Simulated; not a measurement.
# SiAsH (singlet): PBE, r2SCAN, PBE0, B3LYP, wB97M-V, B2PLYP, RKS PBE0, RPA-PBE over displaced geometries, cc-pVTZ

Aim: run SiAsH (singlet) with these functionals over displaced geometries, and hold them against the top wave-function level at the same points.

The runs use an electronic-structure code, Gaussian basis; cc-pVTZ, all electrons in the functionals, frozen cores in the correlation of double hybrids and RPA.

To be run: PBE, r2SCAN, PBE0, B3LYP, wB97M-V, B2PLYP, RKS PBE0, RPA-PBE, at charge 0, singlet; displaced geometry v1; displaced geometry v2.

10 further runs of the same task are left out: 2 that didn't finish, 8 set aside as unsound or not needed. Runs told in other sessions of the task aren't counted.

## Step 1: The geometry

The geometry is a PBE0/def2-TZVP stationary point (not a proven minimum). No spin-orbit coupling is included. The filled d shell of As may be among the frozen orbitals whatever the setting's name suggests.

3 atoms, charge 0, spin multiplicity 1.

Atoms are counted from 1 here; the program's logs count them from 0.

Bond lengths: Si1–As2 2.042 Å, Si1–H3 1.485 Å. Angles: As2–Si1–H3 180.0°.

No dispersion term is added; wB97M-V holds VV10 nonlocal correlation. B3LYP takes the VWN-RPA correlation.

The geometry shown and the zero of energy belong to the point charge 0, singlet. The yardstick, UCCSD(T), and other wave-function levels (R restricted, U unrestricted, valence and pair active spaces) come from earlier runs.

## Step 2: PBE, charge 0, singlet

Contents of in.yaml:

```yaml
crystal:
  periodic: [false, false, false]
  atoms:
    - {symbol: Si, position_ang: [0.000000, 0.000000, 0.185667]}
    - {symbol: As, position_ang: [0.000000, 0.000000, -1.856233]}
    - {symbol: H, position_ang: [0.000000, 0.000000, 1.670567]}
basis:
  gaussian: {orbitals: cc-pVTZ}
magnetization: {spin_polarized: true, initial_magnetization: 0}
hamiltonian: {xc: {name: PBE}}
output: {orbitals: {seedname: orbitals}}
```

Run with:

```console
$ dft run in.yaml --threads 1 --pin off --events-out ev --progress --plain --max-ram 2393MiB
```

Standard output (excerpt; [...] marks lines left out):

```text
Functional definition: PBE
  name "PBE"
  cite "Perdew, Burke & Ernzerhof, Phys. Rev. Lett. 77, 3865 (1996) doi:10.1103/PhysRevLett.77.3865"
  parent pbe
[...]
706 factors; their error is unknown
[...]
mean field -68721.91068711 eV, -2525.4836363671 hartree, gradient 5.7e-5 eV, S^2 0.000000; 1 other end points of the search recorded, 0 dependent functions left out
reference -68721.91071449 eV, -2525.4836373735 hartree; 24, 24 occupied and 67, 67 virtual orbitals, 706 factors
Total energy: -68721.91071449 eV, -2525.4836373735 hartree
```

Run time: 3.2 s. Hardware: 1 thread of Arm Neoverse V1, shared host.

From the report: ⟨S²⟩ of the determinant 0.000 (pure singlet: 0.00).

## Step 3: PBE, displaced geometry v1

Contents of in.yaml:

```yaml
crystal:
  periodic: [false, false, false]
  atoms:
    - {symbol: Si, position_ang: [-0.015433, -0.009008, 0.207306]}
    - {symbol: As, position_ang: [-0.016266, -0.025151, -1.845747]}
    - {symbol: H, position_ang: [0.031698, 0.034159, 1.638440]}
basis:
  gaussian: {orbitals: cc-pVTZ}
magnetization: {spin_polarized: true, initial_magnetization: 0}
hamiltonian: {xc: {name: PBE}}
output: {orbitals: {seedname: orbitals}}
```

Same command.

Standard output (excerpt; [...] marks lines left out):

```text
Functional definition: PBE
  name "PBE"
  cite "Perdew, Burke & Ernzerhof, Phys. Rev. Lett. 77, 3865 (1996) doi:10.1103/PhysRevLett.77.3865"
  parent pbe
[...]
706 factors; their error is unknown
[...]
mean field -68721.87809382 eV, -2525.4824385860 hartree, gradient 1.2e-5 eV, S^2 0.000000; 1 other end points of the search recorded, 0 dependent functions left out
reference -68721.87812106 eV, -2525.4824395868 hartree; 24, 24 occupied and 67, 67 virtual orbitals, 706 factors
Total energy: -68721.87812106 eV, -2525.4824395868 hartree
```

It took 3.2 s on 1 thread of Arm Neoverse V1, shared host.

From the report: ⟨S²⟩ of the determinant 0.000 (pure singlet: 0.00).

From charge 0, singlet: +32.6 meV.

## Step 4: PBE, displaced geometry v2

Contents of in.yaml:

```yaml
crystal:
  periodic: [false, false, false]
  atoms:
    - {symbol: Si, position_ang: [0.084376, 0.005225, 0.180664]}
    - {symbol: As, position_ang: [-0.080498, 0.013599, -1.849642]}
    - {symbol: H, position_ang: [-0.003878, -0.018825, 1.668978]}
basis:
  gaussian: {orbitals: cc-pVTZ}
magnetization: {spin_polarized: true, initial_magnetization: 0}
hamiltonian: {xc: {name: PBE}}
output: {orbitals: {seedname: orbitals}}
```

Same command.

Standard output (excerpt; [...] marks lines left out):

```text
Functional definition: PBE
  name "PBE"
  cite "Perdew, Burke & Ernzerhof, Phys. Rev. Lett. 77, 3865 (1996) doi:10.1103/PhysRevLett.77.3865"
  parent pbe
[...]
706 factors; their error is unknown
[...]
mean field -68721.90113185 eV, -2525.4832852178 hartree, gradient 2.5e-5 eV, S^2 0.000000; 1 other end points of the search recorded, 0 dependent functions left out
reference -68721.90115933 eV, -2525.4832862278 hartree; 24, 24 occupied and 67, 67 virtual orbitals, 706 factors
Total energy: -68721.90115933 eV, -2525.4832862278 hartree
```

It took 3.2 s on 1 thread of Arm Neoverse V1, shared host.

From the report: ⟨S²⟩ of the determinant 0.000 (pure singlet: 0.00).

From charge 0, singlet: +9.6 meV.

## Step 5: r2SCAN, charge 0, singlet

Contents of in.yaml:

```yaml
crystal:
  periodic: [false, false, false]
  atoms:
    - {symbol: Si, position_ang: [0.000000, 0.000000, 0.185667]}
    - {symbol: As, position_ang: [0.000000, 0.000000, -1.856233]}
    - {symbol: H, position_ang: [0.000000, 0.000000, 1.670567]}
basis:
  gaussian: {orbitals: cc-pVTZ}
magnetization: {spin_polarized: true, initial_magnetization: 0}
hamiltonian: {xc: {name: r2SCAN}}
output: {forces: true}
```

The command is unchanged.

Standard output (excerpt; [...] marks lines left out):

```text
Functional definition: r2SCAN
  name "r2SCAN"
  cite "Furness, Kaplan, Ning, Perdew & Sun, J. Phys. Chem. Lett. 11, 8208 (2020) doi:10.1021/acs.jpclett.0c02405"
  cite "Furness, Kaplan, Ning, Perdew & Sun, J. Phys. Chem. Lett. 11, 9248 (2020) doi:10.1021/acs.jpclett.0c03077"
  parent r2scan
[...]
706 factors; their error is unknown
[...]
reference -68733.98600301 eV, -2525.9273960415 hartree; 24, 24 occupied and 67, 67 virtual orbitals, 706 factors
Total energy: -68733.98600301 eV, -2525.9273960415 hartree
Atom 0 at     0.000000     0.000000     0.185667 Å, force     0.000000    -0.000000     0.165418 eV/Å
Atom 1 at     0.000000     0.000000    -1.856233 Å, force    -0.000000    -0.000000    -0.212198 eV/Å
Atom 2 at     0.000000     0.000000     1.670567 Å, force    -0.000000     0.000000     0.046780 eV/Å
Dipole moment:    -0.000000    -0.000000     0.391002 e Å
```

Wall time 10 s (1 thread of Arm Neoverse V1, shared host).

From the report: ⟨S²⟩ of the determinant 0.000 (pure singlet: 0.00).

## Step 6: r2SCAN, displaced geometry v1

Contents of in.yaml:

```yaml
crystal:
  periodic: [false, false, false]
  atoms:
    - {symbol: Si, position_ang: [-0.015433, -0.009008, 0.207306]}
    - {symbol: As, position_ang: [-0.016266, -0.025151, -1.845747]}
    - {symbol: H, position_ang: [0.031698, 0.034159, 1.638440]}
basis:
  gaussian: {orbitals: cc-pVTZ}
magnetization: {spin_polarized: true, initial_magnetization: 0}
hamiltonian: {xc: {name: r2SCAN}}
output: {forces: true}
```

Launched as before.

Standard output (excerpt; [...] marks lines left out):

```text
Functional definition: r2SCAN
  name "r2SCAN"
  cite "Furness, Kaplan, Ning, Perdew & Sun, J. Phys. Chem. Lett. 11, 8208 (2020) doi:10.1021/acs.jpclett.0c02405"
  cite "Furness, Kaplan, Ning, Perdew & Sun, J. Phys. Chem. Lett. 11, 9248 (2020) doi:10.1021/acs.jpclett.0c03077"
  parent r2scan
[...]
706 factors; their error is unknown
[...]
reference -68733.95735584 eV, -2525.9263432774 hartree; 24, 24 occupied and 67, 67 virtual orbitals, 706 factors
Total energy: -68733.95735584 eV, -2525.9263432774 hartree
Atom 0 at    -0.015433    -0.009008     0.207306 Å, force    -0.007157    -0.013951    -1.192446 eV/Å
Atom 1 at    -0.016266    -0.025151    -1.845747 Å, force    -0.011754    -0.007267     0.104341 eV/Å
Atom 2 at     0.031698     0.034159     1.638440 Å, force     0.018911     0.021218     1.088105 eV/Å
Dipole moment:     0.005562     0.006831     0.397908 e Å
```

Run time: 10 s. Hardware: 1 thread of Arm Neoverse V1, shared host.

From the report: ⟨S²⟩ of the determinant 0.000 (pure singlet: 0.00).

From charge 0, singlet: +28.6 meV.

## Step 7: r2SCAN, displaced geometry v2

Contents of in.yaml:

```yaml
crystal:
  periodic: [false, false, false]
  atoms:
    - {symbol: Si, position_ang: [0.084376, 0.005225, 0.180664]}
    - {symbol: As, position_ang: [-0.080498, 0.013599, -1.849642]}
    - {symbol: H, position_ang: [-0.003878, -0.018825, 1.668978]}
basis:
  gaussian: {orbitals: cc-pVTZ}
magnetization: {spin_polarized: true, initial_magnetization: 0}
hamiltonian: {xc: {name: r2SCAN}}
output: {forces: true}
```

Launched as before.

Standard output (excerpt; [...] marks lines left out):

```text
Functional definition: r2SCAN
  name "r2SCAN"
  cite "Furness, Kaplan, Ning, Perdew & Sun, J. Phys. Chem. Lett. 11, 8208 (2020) doi:10.1021/acs.jpclett.0c02405"
  cite "Furness, Kaplan, Ning, Perdew & Sun, J. Phys. Chem. Lett. 11, 9248 (2020) doi:10.1021/acs.jpclett.0c03077"
  parent r2scan
[...]
706 factors; their error is unknown
[...]
reference -68733.97693072 eV, -2525.9270626409 hartree; 24, 24 occupied and 67, 67 virtual orbitals, 706 factors
Total energy: -68733.97693072 eV, -2525.9270626409 hartree
Atom 0 at     0.084376     0.005225     0.180664 Å, force    -0.098298    -0.013238     0.434893 eV/Å
Atom 1 at    -0.080498     0.013599    -1.849642 Å, force     0.022415     0.006120    -0.379099 eV/Å
Atom 2 at    -0.003878    -0.018825     1.668978 Å, force     0.075883     0.007118    -0.055793 eV/Å
Dipole moment:     0.008672    -0.003564     0.388707 e Å
```

It took 10 s on 1 thread of Arm Neoverse V1, shared host.

From the report: ⟨S²⟩ of the determinant 0.000 (pure singlet: 0.00).

From charge 0, singlet: +9.1 meV.

## Step 8: PBE0, charge 0, singlet

Contents of in.yaml:

```yaml
crystal:
  periodic: [false, false, false]
  atoms:
    - {symbol: Si, position_ang: [0.000000, 0.000000, 0.185667]}
    - {symbol: As, position_ang: [0.000000, 0.000000, -1.856233]}
    - {symbol: H, position_ang: [0.000000, 0.000000, 1.670567]}
basis:
  gaussian: {orbitals: cc-pVTZ}
magnetization: {spin_polarized: true, initial_magnetization: 0}
hamiltonian: {xc: {name: PBE0}}
output: {forces: true, orbitals: {seedname: orbitals}}
```

The command is unchanged.

Standard output (excerpt; [...] marks lines left out):

```text
Functional definition: PBE0
  name "PBE0"
  cite "Adamo & Barone, J. Chem. Phys. 110, 6158 (1999) doi:10.1063/1.478522"
  cite "Perdew, Burke & Ernzerhof, Phys. Rev. Lett. 77, 3865 (1996) doi:10.1103/PhysRevLett.77.3865"
  parent pbe
[...]
768 factors; their error is unknown
[...]
mean field -68724.17694130 eV, -2525.5669196726 hartree, gradient 3.5e-5 eV, S^2 0.000000; 2 other end points of the search recorded, 0 dependent functions left out
[...]
reference -68724.17696190 eV, -2525.5669204295 hartree; 24, 24 occupied and 67, 67 virtual orbitals, 768 factors
Total energy: -68724.17696190 eV, -2525.5669204295 hartree
Atom 0 at     0.000000     0.000000     0.185667 Å, force     0.000000     0.000000     0.048330 eV/Å
Atom 1 at     0.000000     0.000000    -1.856233 Å, force    -0.000000    -0.000000    -0.072768 eV/Å
Atom 2 at     0.000000     0.000000     1.670567 Å, force    -0.000000    -0.000000     0.024438 eV/Å
Dipole moment:    -0.000000    -0.000000     0.397594 e Å
```

Wall time 6 s (1 thread of Arm Neoverse V1, shared host).

From the report: ⟨S²⟩ of the determinant 0.000 (pure singlet: 0.00).

Orbitals, density, ELF and potential are computed afterwards from the orbital file.

Frontier orbitals at PBE0/cc-pVTZ (alpha spin), with the share of their density that lies nearest to each atom:

| orbital | energy (eV) | lies on |
| --- | --- | --- |
| HOMO | -6.77 | As2 58 %; Si1 39 % |
| LUMO | -2.04 | Si1 42 %; As2 40 %; H3 17 % |

ELF in a plane through or near 3 of the atoms.

Values, 10 rows by 14 columns:
```
0.00 0.00 0.01 0.05 0.09 0.14 0.17 0.10 0.03 0.00 0.00 0.00 0.00 0.00
0.00 0.02 0.14 0.38 0.43 0.45 0.54 0.43 0.15 0.03 0.01 0.00 0.00 0.00
0.00 0.10 0.44 0.68 0.66 0.62 0.74 0.65 0.31 0.18 0.16 0.02 0.00 0.00
0.01 0.36 0.75 0.77 0.53 0.70 0.84 0.53 0.54 0.85 0.90 0.42 0.01 0.00
0.02 0.56 0.83 0.24 0.60 0.36 0.41 0.60 0.20 1.00 1.00 0.89 0.06 0.00
0.02 0.59 0.84 0.29 0.44 0.28 0.24 0.77 0.10 1.00 1.00 0.93 0.09 0.00
0.01 0.48 0.81 0.46 0.24 0.56 0.74 0.14 0.50 0.97 0.99 0.74 0.03 0.00
0.00 0.22 0.63 0.79 0.72 0.69 0.82 0.69 0.42 0.51 0.54 0.11 0.00 0.00
0.00 0.06 0.33 0.59 0.60 0.57 0.68 0.59 0.25 0.10 0.06 0.01 0.00 0.00
0.00 0.00 0.04 0.17 0.25 0.31 0.36 0.25 0.07 0.01 0.00 0.00 0.00 0.00
```
The map spans 8.9 Å across and 5.2 Å up, centred on the molecule. Atoms in the plane (x, y in Å): Si1 (0.2, 0.0), As2 (-1.9, 0.0), H3 (1.7, 0.0).

On the surface of density 0.002 e/bohr³ the electrostatic potential runs from -0.55 V near As2 to 1.30 V near H3.

(Part 1 of 3 ends here.)
